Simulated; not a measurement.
# GaP: under pressure, part 2 of 4

This session takes GaP and sets out to follow cell and modes under pressure.

DFT LDA, scalar-relativistic, plane waves, PAW.

**3. Variant: mixing.algorithm broyden, mixing.beta 0.2, mixing.ndim 4**

input.yaml reads:

```yaml
crystal:
  lattice:
    - [0.0, 2.6956501137, 2.6956501137]
    - [2.6956501137, 0.0, 2.6956501137]
    - [2.6956501137, 2.6956501137, 0.0]
  atoms:
    - { symbol: Ga, position: [0.0, 0.0, 0.0] }
    - { symbol: P, position: [0.75, 0.75, 0.75] }
basis:
  ecutwfc: 420
kpoints:
  mp_grid: { grid: [8, 8, 8] }
hamiltonian:
  xc: lda
scf:
  occupations: { method: fixed }
  mixing: { algorithm: broyden, beta: 0.2, ndim: 4 }
output:
  forces: true
  eigenvalues: true
  stress: true
relax:
  adjacent_minimum: "off"
  f_tol: 0.001
  max_steps: 60
  cell: { stress_tol: 0.02, p_target: 9.0 }
```

Started as:

```console
dft run input.yaml --threads 1 --pin off --max-ram 3072MiB --backend cpu --events-out ev --progress --plain --runs-dir out
```

The program printed:

```text
Warning: RAYON_NUM_THREADS=1 ignored (pool sized by the plan → 1); use --threads N
Engine: dft, x86_64-unknown-linux-gnu
Pseudopotentials: kind: paw
Pseudopotential: Ga, paw, valence charge 13, recommended cutoff 420 eV (normal), Ga.paw
Pseudopotential: P, paw, valence charge 5, recommended cutoff 420 eV (normal), P.paw
Functional definition: SPW92
  exchange = slater_x
  correlation = pw_c
Crystal: 2 atoms, lattice volume = 39.176 Å³
Basis set: ecut = 420 eV, 749 PW (Γ)
Bands: 13, of which v1, the nominal top of the filled ones, is band 9 counted from 1 (8 counted from 0)
Symmetry: 24 space group operations
Space group: F-43m (ITA 216), of the structure as read, at distance tolerance 3.4e-5 Å
k-points: 29 of 512 (time reversal used)
Non-local potential: Ga, projectors of the file, l = 0: 2, l = 1: 2, l = 2: 3, l = 3: 1
Non-local potential: P, projectors of the file, l = 0: 2, l = 1: 2, l = 2: 2
PAW form: soft (Blöchl's): semilocal exchange-correlation on the pseudo side does not see the compensation charge
PAW frozen core: Ga, regenerated for the run's functional, and the local potential with it (the file was generated under x = pbe(κ = 0.804, μ = 0.2195149727645171), c = pbe(β = 0.06672455060314922))
PAW frozen core: P, regenerated for the run's functional, and the local potential with it (the file was generated under x = pbe(κ = 0.804, μ = 0.2195149727645171), c = pbe(β = 0.06672455060314922))
PAW one-centre angular grid: Ga, 590 points (default); XC on 64 Gauss nodes
PAW one-centre angular grid: P, 110 points (default); XC on 64 Gauss nodes
Initial density: superposition of atomic densities (neutral atoms: chi_scale 0, normalization atom), corrected by the library's trained network
Initial wavefunctions: pseudopotential atomic-orbital guess
Functional: x = slater, c = lda
SCF iter   1: F=—  HF=-4433.771600 eV  |F-HF|=—  |Δ(HF+E_count)|=         —  Δρ=6.38e-3  dr2=1.57e-2  ethr=1.77e-3  ⟨swp⟩=5.0  Hψ=1993  notcnv=0  defer=50
preconditioner: auto → Resta (q_TF=auto, 2.397 Å⁻¹)  ε∞=3.6  [insulator: Δε(μ)=1.372 eV  Ē_g=15.646 eV  n_scr=14 (ndim 4)  ℏωp=25.2 eV  f_vac=0.009  ε∞_Penn≈3.6]
SCF iter   2: F=—  HF=-4433.768453 eV  |F-HF|=—  |Δ(HF+E_count)|=   3.15e-3  Δρ=5.55e-3  dr2=9.62e-3  ethr=8.73e-5  ⟨swp⟩=1.9  Hψ=661  notcnv=0  defer=51  κ⁻¹=1.0e0(r=1)
SCF iter   3: F=—  HF=-4433.765721 eV  |F-HF|=—  |Δ(HF+E_count)|=   2.73e-3  Δρ=1.60e-3  dr2=7.86e-4  ethr=5.34e-5  ⟨swp⟩=2.9  Hψ=679  notcnv=0  defer=55  κ⁻¹=6.0e-2(r=2)
SCF iter   4: F=—  HF=-4433.765617 eV  |F-HF|=—  |Δ(HF+E_count)|=   1.03e-4  Δρ=9.45e-4  dr2=2.38e-4  ethr=4.36e-6  ⟨swp⟩=2.3  Hψ=499  notcnv=0  defer=51  κ⁻¹=1.3e-3(r=3)
SCF iter   5: F=—  HF=-4433.765613 eV  |F-HF|=—  |Δ(HF+E_count)|=   4.64e-6  Δρ=4.10e-4  dr2=5.43e-5  ethr=1.32e-6  ⟨swp⟩=2.0  Hψ=710  notcnv=0  defer=51  κ⁻¹=2.2e-5(r=4)
SCF iter   6: F=—  HF=-4433.765550 eV  |F-HF|=—  |Δ(HF+E_count)|=   6.21e-5  Δρ=1.54e-4  dr2=1.19e-5  ethr=3.02e-7  ⟨swp⟩=2.0  Hψ=689  notcnv=0  defer=47  κ⁻¹=5.2e-6(r=4)
SCF iter   7: F=—  HF=-4433.765550 eV  |F-HF|=—  |Δ(HF+E_count)|=   8.53e-7  Δρ=1.41e-4  dr2=1.03e-5  ethr=6.60e-8  ⟨swp⟩=1.2  Hψ=385  notcnv=0  defer=48  κ⁻¹=3.0e-6(r=4)
SCF iter   8: F=—  HF=-4433.765547 eV  |F-HF|=—  |Δ(HF+E_count)|=   3.00e-6  Δρ=6.97e-5  dr2=3.07e-6  ethr=5.72e-8  ⟨swp⟩=2.3  Hψ=641  notcnv=0  defer=49  κ⁻¹=7.8e-5(r=4)
SCF iter   9: F=-4433.765545 eV  HF=-4433.765545 eV  |F-HF|=2.13e-8  |Δ(HF+E_count)|=   1.69e-6  Δρ=1.15e-5  dr2=3.93e-8  ethr=5.56e-10  ⟨swp⟩=8.5  Hψ=2729  notcnv=0
SCF 1 converged in 9 iterations: F = -4433.765545 eV  dr2 = 3.93e-8
relax step   1: F+E_penalty+E_count = -4433.76554487 eV  Δ(F+E_penalty+E_count) = +0.000e0 eV  max|allowed force component| = 2.128e-16 eV/Å  Δτ_max = 0.0000 Å  P = -0.005 GPa  Ω = 39.176 Å³  (9 SCF iters, dr2 threshold 1.00e-7 eV, accepted)
Crystal: 2 atoms, lattice volume = 36.560 Å³
Basis set: ecut = 420 eV, 725 PW (Γ)
Initial density: handed on by an earlier stage of this run
Initial wavefunctions: those handed on with the density
iter 1 solved again at ethr=5.08e-5 eV; its pass at ethr=3.10e-3 eV (dr2=9.14e-3 eV) is discarded
SCF iter   1: F=—  HF=-4433.714192 eV  |F-HF|=—  |Δ(HF+E_count)|=         —  Δρ=4.35e-3  dr2=9.12e-3  ethr=5.08e-5  ⟨swp⟩=2.0  Hψ=2439  notcnv=0  defer=49
preconditioner: auto → Resta (q_TF=auto, 2.424 Å⁻¹)  ε∞=3.7  [insulator: Δε(μ)=1.338 eV  Ē_g=15.938 eV  n_scr=14 (ndim 4)  ℏωp=26.1 eV  f_vac=0.000  ε∞_Penn≈3.7]
SCF iter   2: F=—  HF=-4433.712825 eV  |F-HF|=—  |Δ(HF+E_count)|=   1.37e-3  Δρ=3.48e-3  dr2=5.79e-3  ethr=5.07e-5  ⟨swp⟩=1.1  Hψ=379  notcnv=0  defer=37  κ⁻¹=1.0e0(r=1)
SCF iter   3: F=—  HF=-4433.710767 eV  |F-HF|=—  |Δ(HF+E_count)|=   2.06e-3  Δρ=9.11e-4  dr2=3.95e-4  ethr=3.22e-5  ⟨swp⟩=2.6  Hψ=574  notcnv=0  defer=54  κ⁻¹=4.7e-4(r=2)
SCF iter   4: F=—  HF=-4433.710685 eV  |F-HF|=—  |Δ(HF+E_count)|=   8.27e-5  Δρ=2.81e-4  dr2=2.41e-5  ethr=2.19e-6  ⟨swp⟩=2.0  Hψ=697  notcnv=0  defer=52  κ⁻¹=2.6e-5(r=3)
SCF iter   5: F=—  HF=-4433.710675 eV  |F-HF|=—  |Δ(HF+E_count)|=   9.10e-6  Δρ=2.24e-4  dr2=1.03e-5  ethr=1.34e-7  ⟨swp⟩=2.0  Hψ=624  notcnv=0  defer=33  κ⁻¹=3.8e-6(r=4)
SCF iter   6: F=—  HF=-4433.710677 eV  |F-HF|=—  |Δ(HF+E_count)|=   1.36e-6  Δρ=2.41e-4  dr2=1.24e-5  ethr=5.73e-8  ⟨swp⟩=1.0  Hψ=377  notcnv=0  defer=33  κ⁻¹=1.2e-6(r=4)
SCF iter   7: F=—  HF=-4433.710672 eV  |F-HF|=—  |Δ(HF+E_count)|=   4.67e-6  Δρ=3.99e-5  dr2=7.30e-7  ethr=5.73e-8  ⟨swp⟩=2.0  Hψ=640  notcnv=0  defer=33  κ⁻¹=9.3e-5(r=4)
SCF iter   8: F=—  HF=-4433.710672 eV  |F-HF|=—  |Δ(HF+E_count)|=   2.34e-7  Δρ=1.67e-5  dr2=2.35e-8  ethr=1.11e-9  ⟨swp⟩=9.1  Hψ=2351  notcnv=0  κ⁻¹=5.4e-4(r=4)
SCF iter   9: F=-4433.710672 eV  HF=-4433.710672 eV  |F-HF|=2.52e-8  |Δ(HF+E_count)|=   4.76e-9  Δρ=1.39e-5  dr2=1.71e-8  ethr=1.30e-10  ⟨swp⟩=3.9  Hψ=1054  notcnv=0
SCF 2 converged in 9 iterations: F = -4433.710672 eV  dr2 = 1.71e-8
relax step   2: F+E_penalty+E_count = -4433.71067190 eV  Δ(F+E_penalty+E_count) = +5.487e-2 eV  max|allowed force component| = 6.939e-17 eV/Å  Δτ_max = 0.0000 Å  P = +7.265 GPa  Ω = 36.560 Å³  energy of the carried Pulay correction = +8.274e-4 eV  (9 SCF iters, dr2 threshold 2.00e-7 eV, accepted)
Crystal: 2 atoms, lattice volume = 35.987 Å³
iter 1 solved again at ethr=2.68e-6 eV; its pass at ethr=3.10e-3 eV (dr2=4.82e-4 eV) is discarded
SCF iter   1: F=—  HF=-4433.681593 eV  |F-HF|=—  |Δ(HF+E_count)|=         —  Δρ=1.08e-3  dr2=5.34e-4  ethr=2.68e-6  ⟨swp⟩=3.0  Hψ=2332  notcnv=0  defer=49
preconditioner: auto → Resta (q_TF=auto, 2.431 Å⁻¹)  ε∞=3.7  [insulator: Δε(μ)=1.254 eV  Ē_g=16.025 eV  n_scr=14 (ndim 4)  ℏωp=26.3 eV  f_vac=0.000  ε∞_Penn≈3.7]
SCF iter   2: F=—  HF=-4433.681511 eV  |F-HF|=—  |Δ(HF+E_count)|=   8.22e-5  Δρ=8.61e-4  dr2=3.38e-4  ethr=2.68e-6  ⟨swp⟩=1.0  Hψ=377  notcnv=0  defer=30  κ⁻¹=1.0e0(r=1)
SCF iter   3: F=—  HF=-4433.681390 eV  |F-HF|=—  |Δ(HF+E_count)|=   1.21e-4  Δρ=2.19e-4  dr2=2.23e-5  ethr=1.88e-6  ⟨swp⟩=2.0  Hψ=552  notcnv=0  defer=52  κ⁻¹=3.9e-4(r=2)
SCF iter   4: F=—  HF=-4433.681383 eV  |F-HF|=—  |Δ(HF+E_count)|=   6.70e-6  Δρ=6.74e-5  dr2=1.26e-6  ethr=1.24e-7  ⟨swp⟩=2.0  Hψ=636  notcnv=0  defer=33  κ⁻¹=3.4e-5(r=3)
SCF iter   5: F=—  HF=-4433.681382 eV  |F-HF|=—  |Δ(HF+E_count)|=   9.22e-7  Δρ=5.32e-5  dr2=6.22e-7  ethr=1.11e-9  ⟨swp⟩=8.6  Hψ=2457  notcnv=0  κ⁻¹=2.3e-6(r=4)
SCF iter   6: F=—  HF=-4433.681382 eV  |F-HF|=—  |Δ(HF+E_count)|=   1.66e-7  Δρ=3.77e-5  dr2=2.60e-7  ethr=3.46e-9  ⟨swp⟩=2.6  Hψ=636  notcnv=0  κ⁻¹=1.5e-5(r=4)
SCF iter   7: F=-4433.681382 eV  HF=-4433.681382 eV  |F-HF|=6.40e-9  |Δ(HF+E_count)|=   4.10e-8  Δρ=4.54e-6  dr2=2.48e-9  ethr=1.11e-9  ⟨swp⟩=5.0  Hψ=1657  notcnv=0
SCF 3 converged in 7 iterations: F = -4433.681382 eV  dr2 = 2.48e-9
relax step   3: F+E_penalty+E_count = -4433.68138214 eV  Δ(F+E_penalty+E_count) = +2.929e-2 eV  max|allowed force component| = 5.782e-17 eV/Å  Δτ_max = 0.0000 Å  P = +9.242 GPa  Ω = 35.987 Å³  energy of the carried Pulay correction = +1.016e-3 eV  (7 SCF iters, dr2 threshold 2.00e-7 eV, accepted)
Crystal: 2 atoms, lattice volume = 36.056 Å³
iter 1 solved again at ethr=4.14e-8 eV; its pass at ethr=3.10e-3 eV (dr2=7.44e-6 eV) is discarded
SCF iter   1: F=—  HF=-4433.685297 eV  |F-HF|=—  |Δ(HF+E_count)|=         —  Δρ=1.32e-4  dr2=8.14e-6  ethr=4.14e-8  ⟨swp⟩=2.0  Hψ=2183  notcnv=0  defer=7
preconditioner: auto → Resta (q_TF=auto, 2.430 Å⁻¹)  ε∞=3.7  [insulator: Δε(μ)=1.243 eV  Ē_g=16.021 eV  n_scr=14 (ndim 4)  ℏωp=26.2 eV  f_vac=0.000  ε∞_Penn≈3.7]
SCF iter   2: F=—  HF=-4433.685295 eV  |F-HF|=—  |Δ(HF+E_count)|=   1.24e-6  Δρ=1.05e-4  dr2=5.11e-6  ethr=4.14e-8  ⟨swp⟩=1.1  Hψ=380  notcnv=0  defer=7  κ⁻¹=1.0e0(r=1)
SCF iter   3: F=—  HF=-4433.685294 eV  |F-HF|=—  |Δ(HF+E_count)|=   1.79e-6  Δρ=2.76e-5  dr2=3.67e-7  ethr=2.84e-8  ⟨swp⟩=2.0  Hψ=499  notcnv=0  defer=9  κ⁻¹=5.3e-4(r=2)
SCF iter   4: F=-4433.685293 eV  HF=-4433.685293 eV  |F-HF|=6.11e-8  |Δ(HF+E_count)|=   7.66e-8  Δρ=1.06e-5  dr2=3.26e-8  ethr=8.12e-10  ⟨swp⟩=8.0  Hψ=2288  notcnv=0
SCF 4 converged in 4 iterations: F = -4433.685293 eV  dr2 = 3.26e-8
relax step   4: F+E_penalty+E_count = -4433.68529339 eV  Δ(F+E_penalty+E_count) = -3.911e-3 eV  max|allowed force component| = 6.014e-17 eV/Å  Δτ_max = 0.0000 Å  P = +8.995 GPa  Ω = 36.056 Å³  energy of the carried Pulay correction = +9.934e-4 eV  (4 SCF iters, dr2 threshold 1.46e-7 eV, accepted)
Initial wavefunctions: pseudopotential atomic-orbital guess (no wavefunctions were taken with the density)
iter 1 solved again at ethr=4.93e-7 eV; its pass at ethr=3.10e-3 eV (dr2=8.88e-5 eV) is discarded
SCF iter   1: F=—  HF=-4433.684483 eV  |F-HF|=—  |Δ(HF+E_count)|=         —  Δρ=9.62e-5  dr2=6.16e-7  ethr=4.93e-7  ⟨swp⟩=3.2  Hψ=2995  notcnv=0  defer=55
preconditioner: auto → Resta (q_TF=auto, 2.430 Å⁻¹)  ε∞=3.7  [insulator: Δε(μ)=1.245 eV  Ē_g=16.020 eV  n_scr=14 (ndim 4)  ℏωp=26.2 eV  f_vac=0.000  ε∞_Penn≈3.7]
SCF iter   2: F=—  HF=-4433.684482 eV  |F-HF|=—  |Δ(HF+E_count)|=   1.52e-6  Δρ=8.63e-5  dr2=6.54e-7  ethr=3.42e-9  ⟨swp⟩=2.1  Hψ=622  notcnv=0  defer=49  κ⁻¹=1.0e0(r=1)
SCF iter   3: F=—  HF=-4433.684482 eV  |F-HF|=—  |Δ(HF+E_count)|=   2.35e-9  Δρ=9.05e-5  dr2=6.88e-7  ethr=3.42e-9  ⟨swp⟩=1.0  Hψ=378  notcnv=0  defer=49  κ⁻¹=2.8e-2(r=2)
SCF iter   4: F=—  HF=-4433.684482 eV  |F-HF|=—  |Δ(HF+E_count)|=   1.30e-7  Δρ=4.23e-6  dr2=5.28e-9  ethr=3.42e-9  ⟨swp⟩=2.1  Hψ=568  notcnv=0  defer=49  κ⁻¹=1.7e-5(r=3)
SCF iter   5: F=—  HF=-4433.684482 eV  |F-HF|=—  |Δ(HF+E_count)|=   8.52e-9  Δρ=3.54e-6  dr2=3.75e-9  ethr=2.93e-11  ⟨swp⟩=2.0  Hψ=631  notcnv=0  defer=49  κ⁻¹=2.3e-6(r=4)
SCF iter   6: F=—  HF=-4433.684482 eV  |F-HF|=—  |Δ(HF+E_count)|=   4.48e-9  Δρ=1.62e-6  dr2=1.01e-9  ethr=2.09e-11  ⟨swp⟩=2.0  Hψ=645  notcnv=0  defer=46  κ⁻¹=3.5e-6(r=4)
SCF iter   7: F=—  HF=-4433.684482 eV  |F-HF|=—  |Δ(HF+E_count)|=   2.40e-9  Δρ=1.25e-6  dr2=2.68e-10  ethr=5.61e-12  ⟨swp⟩=2.0  Hψ=638  notcnv=0  defer=46  κ⁻¹=1.0e-5(r=4)
SCF iter   8: F=—  HF=-4433.684482 eV  |F-HF|=—  |Δ(HF+E_count)|=  4.16e-10  Δρ=2.53e-7  dr2=1.17e-11  ethr=1.49e-12  ⟨swp⟩=2.0  Hψ=625  notcnv=0  defer=46  κ⁻¹=2.3e-5(r=4)
SCF iter   9: F=—  HF=-4433.684482 eV  |F-HF|=—  |Δ(HF+E_count)|=  1.82e-12  Δρ=3.21e-7  dr2=1.76e-11  ethr=1.00e-12  ⟨swp⟩=10.2  Hψ=2411  notcnv=0  κ⁻¹=1.9e-4(r=4)
SCF iter  10: F=—  HF=-4433.684482 eV  |F-HF|=—  |Δ(HF+E_count)|=  1.55e-11  Δρ=2.29e-7  dr2=8.79e-12  ethr=1.00e-12  ⟨swp⟩=1.0  Hψ=377  notcnv=0  κ⁻¹=5.1e-5(r=4)
SCF iter  11: F=—  HF=-4433.684482 eV  |F-HF|=—  |Δ(HF+E_count)|=  6.37e-12  Δρ=2.01e-7  dr2=4.89e-12  ethr=1.00e-12  ⟨swp⟩=1.0  Hψ=382  notcnv=0  κ⁻¹=1.3e-3(r=4)
SCF iter  12: F=—  HF=-4433.684482 eV  |F-HF|=—  |Δ(HF+E_count)|=  1.00e-11  Δρ=1.44e-7  dr2=1.05e-12  ethr=1.00e-12  ⟨swp⟩=5.5  Hψ=1526  notcnv=0  κ⁻¹=7.7e-3(r=4)
SCF iter  13: F=-4433.684482 eV  HF=-4433.684482 eV  |F-HF|=9.09e-13  |Δ(HF+E_count)|=    0.00e0  Δρ=6.45e-8  dr2=2.98e-13  ethr=1.00e-12  ⟨swp⟩=4.8  Hψ=1361  notcnv=0
SCF 5 converged in 13 iterations: F = -4433.684482 eV  dr2 = 2.98e-13
relax step   5: F+E_penalty+E_count = -4433.68448207 eV  Δ(F+E_penalty+E_count) = +8.113e-4 eV  max|allowed force component| = 8.789e-17 eV/Å  Δτ_max = 0.0000 Å  P = +8.978 GPa  Ω = 36.056 Å³  stress off target by 2.21e-2 GPa  SCF on the basis re-selected at this cell (its energy is not comparable with the rows above)  (13 SCF iters)
basis re-selected at this cell: Δ(F+E_penalty+E_count) = +8.113e-4 eV, ΔP = -0.017 GPa vs the last step (what re-selecting the basis moved, of the pressure what is left beyond the Pulay correction that the steps carried, after the strain that the cell walked since its last selection, with what the two solves' SCF thresholds leave and, on support functions, any second-order correction that the steps lacked; it is no measure of the basis error at this ecutwfc). The dense FFT grid was sized anew with the basis: this SCF ran on 25×25×25 points, the steps before it on 27×27×27, so part of this shift can come from that change (see relax.cell in the input reference). This SCF's stress stands 2.21e-2 GPa from its target on what of the cell is left free (relax.cell.stress_tol is 2.00e-2 GPa) and its largest allowed force component is 8.79e-17 eV/Å (relax.f_tol is 1.00e-3 eV/Å): not within both, so this SCF does not close the relaxation
Crystal: 2 atoms, lattice volume = 36.050 Å³
iter 1 solved again at ethr=3.29e-10 eV; its pass at ethr=3.10e-3 eV (dr2=5.92e-8 eV) is discarded
SCF iter   1: F=—  HF=-4433.684136 eV  |F-HF|=—  |Δ(HF+E_count)|=         —  Δρ=1.19e-5  dr2=6.49e-8  ethr=3.29e-10  ⟨swp⟩=2.1  Hψ=2149  notcnv=0
preconditioner: auto → Resta (q_TF=auto, 2.430 Å⁻¹)  ε∞=3.7  [insulator: Δε(μ)=1.245 eV  Ē_g=16.021 eV  n_scr=14 (ndim 4)  ℏωp=26.2 eV  f_vac=0.000  ε∞_Penn≈3.7]
SCF iter   2: F=—  HF=-4433.684136 eV  |F-HF|=—  |Δ(HF+E_count)|=   9.76e-9  Δρ=9.47e-6  dr2=4.10e-8  ethr=3.29e-10  ⟨swp⟩=1.0  Hψ=377  notcnv=0  κ⁻¹=1.0e0(r=1)
SCF iter   3: F=—  HF=-4433.684136 eV  |F-HF|=—  |Δ(HF+E_count)|=   1.46e-8  Δρ=2.42e-6  dr2=2.75e-9  ethr=2.28e-10  ⟨swp⟩=2.0  Hψ=488  notcnv=0  κ⁻¹=4.0e-4(r=2)
SCF iter   4: F=-4433.684136 eV  HF=-4433.684136 eV  |F-HF|=3.72e-10  |Δ(HF+E_count)|=  5.80e-10  Δρ=8.15e-7  dr2=1.91e-10  ethr=6.81e-12  ⟨swp⟩=6.0  Hψ=1942  notcnv=0
SCF 6 converged in 4 iterations: F = -4433.684136 eV  dr2 = 1.91e-10
relax step   6: F+E_penalty+E_count = -4433.68413578 eV  Δ(F+E_penalty+E_count) = +3.463e-4 eV  max|allowed force component| = 8.789e-17 eV/Å  Δτ_max = 0.0000 Å  P = +9.000 GPa  Ω = 36.050 Å³  energy of the carried Pulay correction = +2.294e-6 eV  (4 SCF iters, dr2 threshold 1.23e-9 eV, accepted)
iter 1 solved again at ethr=3.69e-7 eV; its pass at ethr=3.10e-3 eV (dr2=6.65e-5 eV) is discarded
SCF iter   1: F=—  HF=-4433.684135 eV  |F-HF|=—  |Δ(HF+E_count)|=         —  Δρ=1.08e-6  dr2=4.64e-10  ethr=3.69e-7  ⟨swp⟩=3.4  Hψ=3039  notcnv=0  defer=56
eigensolver tolerance schedule: the retry pair's looser diagonalisation over-reported the residual by 143355.24 of it (diagonalisation noise at an unbounded share of the residual, at the tolerance the schedule requests for it); recorded, not acted on — ethr = c·dr2/N_el stays at c = 1.0e-1
SCF iter   2: F=—  HF=-4433.684136 eV  |F-HF|=—  |Δ(HF+E_count)|=   5.29e-7  Δρ=6.27e-7  dr2=1.41e-10  ethr=2.58e-12  ⟨swp⟩=3.9  Hψ=927  notcnv=0  defer=49  κ⁻¹=1.0e0(r=1)
SCF iter   3: F=—  HF=-4433.684136 eV  |F-HF|=—  |Δ(HF+E_count)|=  2.27e-11  Δρ=5.32e-7  dr2=1.09e-10  ethr=1.00e-12  ⟨swp⟩=1.1  Hψ=388  notcnv=0  defer=49  κ⁻¹=1.1e-2(r=2)
SCF iter   4: F=—  HF=-4433.684136 eV  |F-HF|=—  |Δ(HF+E_count)|=  3.64e-12  Δρ=3.11e-7  dr2=3.72e-11  ethr=1.00e-12  ⟨swp⟩=2.0  Hψ=549  notcnv=0  defer=49  κ⁻¹=1.4e-3(r=3)
SCF iter   5: F=—  HF=-4433.684136 eV  |F-HF|=—  |Δ(HF+E_count)|=  4.55e-12  Δρ=1.01e-7  dr2=4.74e-12  ethr=1.00e-12  ⟨swp⟩=1.1  Hψ=382  notcnv=0  defer=46  κ⁻¹=7.2e-6(r=4)
SCF iter   6: F=—  HF=-4433.684136 eV  |F-HF|=—  |Δ(HF+E_count)|=  1.82e-12  Δρ=1.13e-7  dr2=2.25e-12  ethr=1.00e-12  ⟨swp⟩=10.0  Hψ=2514  notcnv=0  κ⁻¹=4.3e-6(r=4)
SCF iter   7: F=-4433.684136 eV  HF=-4433.684136 eV  |F-HF|=0.00e0  |Δ(HF+E_count)|=  3.64e-12  Δρ=1.23e-8  dr2=3.01e-14  ethr=1.00e-12  ⟨swp⟩=4.9  Hψ=1464  notcnv=0
SCF 7 converged in 7 iterations: F = -4433.684136 eV  dr2 = 3.01e-14
relax step   7: F+E_penalty+E_count = -4433.68413578 eV  Δ(F+E_penalty+E_count) = -2.701e-10 eV  max|allowed force component| = 5.089e-17 eV/Å  Δτ_max = 0.0000 Å  P = +9.000 GPa  Ω = 36.050 Å³  stress off target by 1.32e-4 GPa  SCF on the basis re-selected at this cell (its energy is not comparable with the rows above)  (7 SCF iters)
basis re-selected at this cell: Δ(F+E_penalty+E_count) = -2.701e-10 eV, ΔP = -0.000 GPa vs the last step (what re-selecting the basis moved, of the pressure what is left beyond the Pulay correction that the steps carried, after the strain that the cell walked since its last selection, with what the two solves' SCF thresholds leave and, on support functions, any second-order correction that the steps lacked; it is no measure of the basis error at this ecutwfc). This SCF's stress stands 1.32e-4 GPa from its target on what of the cell is left free (relax.cell.stress_tol is 2.00e-2 GPa) and its largest allowed force component is 5.09e-17 eV/Å (relax.f_tol is 1.00e-3 eV/Å): within both
SCF converged after 7 iterations
Stability not checked: this state was not tested for a lower state beside it, because the mixer in use, unlike msr1, does not test its closes by its own steps (another_mixer; see scf.mixing.algorithm and scf.lower_state_search)
Free energy (F): -4433.684136 eV
Harris-Foulkes:  -4433.684136 eV  (|F-HF|=0.00e0)
Internal energy: -4433.684136 eV  (E = F + TS)
E sigma→0 (E₀):  -4433.684136 eV
Fermi energy:    8.398622 eV
--- Per-component energies (eV) ---
  E_band       = -42.251018
  E_kinetic    = 190.597194
  E_local      = -2127.078752  (includes V_loc(G=0)·N_el)
  E_nonlocal   = 462.141430
  E_hartree    = 987.506670
  E_xc         = -132.195556
  E_vxc        = -122.289873  (∫ρ·V_xc dr)
  E_paw        = -2452.143637  (= ΣΔE_a)
  E_vpaw       = -420.634211  (= ΣTr[D̂ρ^β])
  E_aug_tail   = -0.000136  (compensation charges beyond the density's cutoff)
  E_ewald      = -1364.357180
  E_core_change = 1.845831  (= ΣΔE_core)
  E_smearing   = -0.000000  (= −TS)
  E_closure    = 0.000000  (closes the sum)
  Σ components = -4433.684136   (vs F -4433.684136, Δ=0.00e0)
--- Forces (eV/Å), atoms counted from 1 ---
  atom   1  Ga    -0.00000000     0.00000000     0.00000000
  atom   2  P      0.00000000    -0.00000000    -0.00000000
  max |Σ_I F_I| component: 8.33e-17 eV/Å
--- Stress (GPa, compression-positive) ---
        8.999868       0.000000       0.000000
        0.000000       8.999868       0.000000
        0.000000       0.000000       8.999868
  P = ⅓ Tr σ = 8.9999 GPa (89.999 kbar)
--- Band table (eV; the first three rows and the last of 29) ---
  k-point 0: bands = ["-6.5407", "-6.5407", "-6.5407", "-6.4021", "-6.4021", "-5.0548", "8.3986", "8.3986", "8.3986", "10.9863", "12.1334", "12.1334", "12.1334"]
  k-point 1: bands = ["-6.5637", "-6.5340", "-6.5340", "-6.4022", "-6.4022", "-4.8183", "6.6804", "8.1169", "8.1169", "11.2687", "12.5425", "12.5425", "13.0680"]
  k-point 2: bands = ["-6.6098", "-6.5197", "-6.5197", "-6.4005", "-6.4005", "-4.1497", "4.1749", "7.6068", "7.6068", "10.7780", "13.0877", "13.0877", "15.1963"]
  k-point 28: bands = ["-6.6778", "-6.4860", "-6.4574", "-6.4252", "-6.3902", "-1.3400", "1.2206", "4.1940", "4.3218", "13.0114", "13.6502", "14.3665", "14.6899"]
--- Relaxed structure (5 steps of the walk, 5 accepted, 2 SCFs on fresh bases) ---
  F+E_penalty+E_count = -4433.68413578 eV   max|allowed force component| = 5.089e-17 eV/Å   (the final SCF, on the basis selected at the relaxed cell)
  cell:  # Å, volume = 36.0501 Å³
    - [4.0771195794149495e-33, 2.6219568347426083, 2.6219568347426083]
    - [2.6219568347426083, 6.777255780300374e-33, 2.6219568347426083]
    - [2.6219568347426083, 2.6219568347426083, 5.1467367297737846e-33]
  atoms:
    - { symbol: Ga, position: [7.591120804260175e-34, -6.876662375623924e-34, -1.265186800710029e-33] }
    - { symbol: P, position: [0.7499999999999998, 0.7499999999999998, 0.7499999999999998] }
```

Wall time 12 s (1 thread of Intel Xeon 6975P-C (Granite Rapids), shared host); peak memory 0.33 GiB.

```tsv
run	ending	energy change	pressure (GPa)	gap (eV)	force (eV/Å)	cycles	time
step 2	converged	0	9.0	1.24	0.00	34	9.8 s
variant	converged	0.0 meV/atom	9.0	1.24	0.00	53	12 s
```

Same state: the changed mixing leaves the energy within 0.5 meV/atom. Cost: 53 SCF cycles against 34.

[end of part 2 of 4]
